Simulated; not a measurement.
# AlInSb2: a line through an energy map

Aim: follow the energy of AlInSb2 (P-4m2, No. 115; 4 atoms in the cell) along one coordinate, lattice constant c, with the other held at lattice constant a (and b) = 4.311 Å.

Method: DFT PBE, scalar-relativistic, plane waves, PAW.

1 further run of the same task is left out (set aside as unsound or not needed).

### 1 The system as given

It takes space group P-4m2 (No. 115, tetragonal). The conventional cell has a = 4.538 Å, b = 4.538 Å, c = 6.431 Å, α = 90.00°, β = 90.00°, γ = 90.00°. Al (site symmetry -4m2) is surrounded by 4 Sb at 2.72 Å. Around In (site symmetry -4m2) lie 4 Sb at 2.85 Å. Sb (site symmetry 2mm) is surrounded by 2 Al at 2.72 Å and 2 In at 2.85 Å.

Structure file:

```
Al In Sb
1.0
     4.53832    0.00000    0.00000
     0.00000    4.53832    0.00000
     0.00000    0.00000    6.43071
Al In Sb
1 1 2
Direct
  0.00000 0.00000 0.00000
  0.50000 0.50000 0.50000
  0.00000 0.50000 0.23239
  0.50000 0.00000 0.76761
```

It goes back to an entry of the Materials Project, which need not be the stable form.

It is the result of an earlier relaxation at this level (volume 33.11 Å³/atom; gap on the mesh: 0.27 eV).

### 2 What is varied

The energy is mapped over the lattice constants a and c of the conventional cell.

First coordinate, lattice constant a (and b): 5 values from 4.311 to 4.765 Å. Second coordinate, lattice constant c: 5 values from 5.659 to 7.202 Å.

Nothing else is relaxed (fractional coordinates fixed). Energies count from the relaxed crystal. Points are written as (first, second).

### 3 Grid point (4.311 Å, 5.659 Å)

Input file input.yaml:

```yaml
crystal:
  lattice:
    - [4.3114, 0.0, 0.0]
    - [0.0, 4.3114, 0.0]
    - [0.0, 0.0, 5.659]
  atoms:
    - { symbol: Al, position: [0.0, 0.0, 0.0] }
    - { symbol: In, position: [0.5, 0.5, 0.5] }
    - { symbol: Sb, position: [0.0, 0.5, 0.2323865169] }
    - { symbol: Sb, position: [0.5, 0.0, 0.7676134831] }
basis:
  ecutwfc: 420
kpoints:
  mp_grid: { grid: [8, 8, 6] }
hamiltonian:
  xc: pbe
scf:
  occupations: { method: gaussian, width: 0.03 }
output:
  forces: true
  stress: true
  eigenvalues: true
  write_density: true
  write_potential: true
  elf: true
  volumetric_format: npy
```

The run is started by

```sh
$ dft run input.yaml --threads 1 --pin off --max-ram 2048MiB --backend cpu --events-out ev --progress --plain --runs-dir out
```

What it wrote (excerpt; [...] marks lines left out):

```text
Warning: RAYON_NUM_THREADS=1 ignored (pool sized by the plan → 1); use --threads N
[...]
Pseudopotentials: kind: paw
Pseudopotential: Al, paw, valence charge 3, recommended cutoff 420 eV (normal), Al.paw
Pseudopotential: In, paw, valence charge 13, recommended cutoff 420 eV (normal), In.paw
Pseudopotential: Sb, paw, valence charge 15, recommended cutoff 420 eV (normal), Sb.paw
Functional definition: PBE
[...]
Crystal: 4 atoms, lattice volume = 105.190 Å³
Basis set: ecut = 420 eV, 2035 PW (Γ), exchange–correlation on 60×60×80 points (8 copies of the dense FFT grid, shifted against one another)
Bands: 28, of which v1, the nominal top of the filled ones, is band 23 counted from 1 (22 counted from 0)
Symmetry: 8 space group operations
Space group: P-4m2 (ITA 115), of the structure as read, at distance tolerance 4.7e-5 Å
k-points: 60 of 384 (time reversal used)
[...]
SCF iter   1: F=—  HF=-19103.710561 eV  |F-HF|=—  |Δ(HF+E_count)|=         —  Δρ=1.27e-3  dr2=3.17e-3  ethr=1.77e-3  ⟨swp⟩=8.2  Hψ=8652  notcnv=0
[...]
SCF iter   7: F=-19103.708322 eV  HF=-19103.708322 eV  |F-HF|=3.25e-8  |Δ(HF+E_count)|=   3.70e-8  Δρ=6.61e-6  dr2=3.81e-8  ethr=2.17e-10  ⟨swp⟩=13.2  Hψ=12086  notcnv=0
[...]
SCF converged after 7 iterations
Free energy (F): -19103.708322 eV
[...]
E sigma→0 (E₀):  -19103.708322 eV
Fermi energy:    9.476405 eV
[...]
--- Forces (eV/Å), atoms counted from 1 ---
  atom   1  Al    -0.00000000     0.00000000     0.00000000
  atom   2  In     0.00000000     0.00000000     0.00000000
  atom   3  Sb     0.00000000     0.00000000    -0.34914147
  atom   4  Sb     0.00000000     0.00000000     0.34914147
[...]
--- Stress (GPa, compression-positive) ---
       16.148775       0.000000      -0.000000
        0.000000      16.148775       0.000000
       -0.000000       0.000000      17.259263
  P = ⅓ Tr σ = 16.5189 GPa (165.189 kbar)
--- Band table (eV; the first three rows and the last of 60) ---
[...]
```

Wall time 9.4 s (1 thread of Intel Xeon 6975P-C (Granite Rapids), shared host); peak memory 0.45 GiB.

Density in a lattice plane of the grid's cell (edges 4.31 and 5.66 Å, at 0.000 of the third edge), which holds Al and Sb.

Values in e/Å³, 12 rows by 10 columns:
```
 0.09  0.19  0.38  0.49  0.73  1.05  0.73  0.49  0.38  0.19
 0.18  0.25  0.41  0.81  4.01 10.52  4.01  0.81  0.41  0.25
 0.11  0.15  0.31  0.94  7.52 21.16  7.52  0.94  0.31  0.15
 0.05  0.07  0.18  0.49  1.86  4.20  1.86  0.49  0.18  0.07
 0.02  0.04  0.08  0.19  0.38  0.49  0.38  0.19  0.08  0.04
 0.02  0.02  0.04  0.08  0.13  0.16  0.13  0.08  0.04  0.02
 0.02  0.02  0.03  0.04  0.05  0.05  0.05  0.04  0.03  0.02
 0.05  0.04  0.03  0.03  0.02  0.02  0.02  0.03  0.03  0.04
 0.11  0.09  0.06  0.03  0.02  0.02  0.02  0.03  0.06  0.09
 0.18  0.16  0.10  0.06  0.03  0.03  0.03  0.06  0.10  0.16
 0.09  0.12  0.15  0.11  0.09  0.08  0.09  0.11  0.15  0.12
 0.06  0.10  0.24  0.25  0.24  0.24  0.24  0.25  0.24  0.10
```
Columns run along the first of these edges and rows up along the second, over one cell in 10 and 12 even steps from the bottom left corner. Atoms in the plane (fractional): Al at (0.00, 0.00), Sb at (0.50, 0.77).

ELF in the same plane.

Values, 12 rows by 10 columns:
```
0.04 0.41 0.90 0.72 0.40 0.32 0.40 0.72 0.90 0.41
0.40 0.75 0.82 0.44 0.11 0.01 0.11 0.44 0.82 0.75
0.33 0.56 0.63 0.35 0.04 0.00 0.04 0.35 0.63 0.56
0.11 0.27 0.49 0.39 0.24 0.11 0.24 0.39 0.49 0.27
0.03 0.08 0.30 0.48 0.43 0.40 0.43 0.48 0.30 0.08
0.01 0.02 0.09 0.27 0.44 0.50 0.44 0.27 0.09 0.02
0.03 0.02 0.03 0.06 0.13 0.17 0.13 0.06 0.03 0.02
0.11 0.09 0.05 0.03 0.03 0.03 0.03 0.03 0.05 0.09
0.33 0.27 0.14 0.05 0.02 0.01 0.02 0.05 0.14 0.27
0.40 0.36 0.25 0.13 0.07 0.05 0.07 0.13 0.25 0.36
0.04 0.08 0.30 0.38 0.36 0.34 0.36 0.38 0.30 0.08
0.31 0.03 0.63 0.77 0.66 0.57 0.66 0.77 0.63 0.03
```
Columns run along the first of these edges and rows up along the second, over one cell in 10 and 12 even steps from the bottom left corner. Atoms in the plane (fractional): Al at (0.00, 0.00), Sb at (0.50, 0.77).

Both are smooth fields of the valence electrons: close to the nuclei they are not physical.

Maxima of ELF outside the ion cores: 0.91 on the Al–Sb line, 1.0 Å from Al; 0.63 on the Sb–In line, 1.3 Å from Sb; 0.62 between the atoms, 1.3 Å from Sb.

That is 293 meV/atom from the zero.

### 4 Changed: xc_grid 2, dispersion d3bj

Changes to input.yaml since step 3:

```diff
@@ -12,2 +12,3 @@
   ecutwfc: 420
+  xc_grid: 2
 kpoints:
@@ -16,2 +17,3 @@
   xc: pbe
+  dispersion: d3bj
 scf:
@@ -20,7 +22,3 @@
   forces: true
+  eigenvalues: true
   stress: true
-  eigenvalues: true
-  write_density: true
-  write_potential: true
-  elf: true
-  volumetric_format: npy
```

The run is started by

```sh
$ dft run input.yaml --threads 1 --pin off --max-ram 2048MiB --backend cpu --events-out ev --progress --plain --runs-dir out
```

What it wrote (excerpt; [...] marks lines left out):

```text
Warning: RAYON_NUM_THREADS=1 ignored (pool sized by the plan → 1); use --threads N
[...]
[... 5 set-up lines as earlier in the session ...]
[...]
Crystal: 4 atoms, lattice volume = 105.190 Å³
Basis set: ecut = 420 eV, 2035 PW (Γ), exchange–correlation on 60×60×80 points (8 copies of the dense FFT grid, shifted against one another)
Bands: 28, of which v1, the nominal top of the filled ones, is band 23 counted from 1 (22 counted from 0)
[... 2 set-up lines as earlier in the session ...]
k-points: 60 of 384 (time reversal used)
[...]
SCF iter   1: F=—  HF=-19105.304416 eV  |F-HF|=—  |Δ(HF+E_count)|=         —  Δρ=1.27e-3  dr2=3.17e-3  ethr=1.77e-3  ⟨swp⟩=8.2  Hψ=8652  notcnv=0
[...]
SCF iter   7: F=-19105.302176 eV  HF=-19105.302177 eV  |F-HF|=3.28e-8  |Δ(HF+E_count)|=   3.70e-8  Δρ=6.63e-6  dr2=3.83e-8  ethr=2.17e-10  ⟨swp⟩=6.5  Hψ=6730  notcnv=0
[...]
SCF converged after 7 iterations
Free energy (F): -19105.302176 eV
[...]
E sigma→0 (E₀):  -19105.302176 eV
Fermi energy:    9.476405 eV
[...]
--- Forces (eV/Å), atoms counted from 1 ---
  atom   1  Al    -0.00000000     0.00000000     0.00000000
  atom   2  In    -0.00000000     0.00000000     0.00000000
  atom   3  Sb     0.00000000     0.00000000    -0.34321108
  atom   4  Sb     0.00000000     0.00000000     0.34321108
[...]
--- Stress (GPa, compression-positive) ---
       13.560727       0.000000      -0.000000
        0.000000      13.560727       0.000000
       -0.000000       0.000000      14.677860
  P = ⅓ Tr σ = 13.9331 GPa (139.331 kbar)
--- Band table (eV; the first three rows and the last of 60) ---
[... band rows left out ...]
[...]
```

It took 7.3 s on 1 thread of Intel Xeon 6975P-C (Granite Rapids), shared host; peak memory 0.46 GiB.

```
    run     ending                                     energy change  pressure (GPa)  gap (eV)  force (eV/Å)  cycles   time
 step 3  converged                                                 0            16.5      0.70          0.35       7  9.4 s
variant  converged  -398.5 meV/atom (offset of the dispersion model)            13.9      0.70          0.34       7  7.3 s
```

Changing the dispersion term moves the energy by -398.5 meV/atom, and the pressure goes from 16.5 to 13.9 GPa. The dispersion term adds attraction between atoms and pulls the pressure down.

### 5 Grid point (4.311 Å, 6.045 Å)

Changes to input.yaml since step 3:

```diff
@@ -4,3 +4,3 @@
     - [0.0, 4.3114, 0.0]
-    - [0.0, 0.0, 5.659]
+    - [0.0, 0.0, 6.0449]
   atoms:
@@ -22,5 +22 @@
   eigenvalues: true
-  write_density: true
-  write_potential: true
-  elf: true
-  volumetric_format: npy
```

The run is started by

```sh
$ dft run input.yaml --threads 1 --pin off --max-ram 2048MiB --backend cpu --events-out ev --progress --plain --runs-dir out
```

What it wrote (excerpt; [...] marks lines left out):

```text
Warning: RAYON_NUM_THREADS=1 ignored (pool sized by the plan → 1); use --threads N
[...]
[... 5 set-up lines as earlier in the session ...]
[...]
Crystal: 4 atoms, lattice volume = 112.364 Å³
Basis set: ecut = 420 eV, 2173 PW (Γ), exchange–correlation on 60×60×90 points (8 copies of the dense FFT grid, shifted against one another)
Bands: 28, of which v1, the nominal top of the filled ones, is band 23 counted from 1 (22 counted from 0)
[... 1 set-up line as earlier in the session ...]
Space group: P-4m2 (ITA 115), of the structure as read, at distance tolerance 4.8e-5 Å
k-points: 60 of 384 (time reversal used)
[...]
SCF iter   1: F=—  HF=-19104.329159 eV  |F-HF|=—  |Δ(HF+E_count)|=         —  Δρ=1.45e-3  dr2=4.66e-3  ethr=1.77e-3  ⟨swp⟩=8.2  Hψ=8537  notcnv=0
[...]
SCF iter   7: F=-19104.326495 eV  HF=-19104.326495 eV  |F-HF|=1.29e-8  |Δ(HF+E_count)|=   3.09e-8  Δρ=5.09e-6  dr2=2.13e-8  ethr=2.17e-10  ⟨swp⟩=6.1  Hψ=7291  notcnv=0
[...]
SCF converged after 7 iterations
Free energy (F): -19104.326495 eV
[...]
E sigma→0 (E₀):  -19104.326495 eV
Fermi energy:    8.703020 eV
[...]
--- Forces (eV/Å), atoms counted from 1 ---
  atom   1  Al     0.00000000     0.00000000     0.00000000
  atom   2  In    -0.00000000     0.00000000     0.00000000
  atom   3  Sb     0.00000000     0.00000000    -0.13072656
  atom   4  Sb     0.00000000     0.00000000     0.13072656
[...]
--- Stress (GPa, compression-positive) ---
       10.238220       0.000000      -0.000000
        0.000000      10.238220       0.000000
       -0.000000       0.000000      10.448845
  P = ⅓ Tr σ = 10.3084 GPa (103.084 kbar)
--- Band table (eV; the first three rows and the last of 60) ---
[... band rows left out ...]
[...]
```

It took 8 s on 1 thread of Intel Xeon 6975P-C (Granite Rapids), shared host; peak memory 0.48 GiB.

That is 139 meV/atom from the zero.

(Part 1 of 2 ends here.)
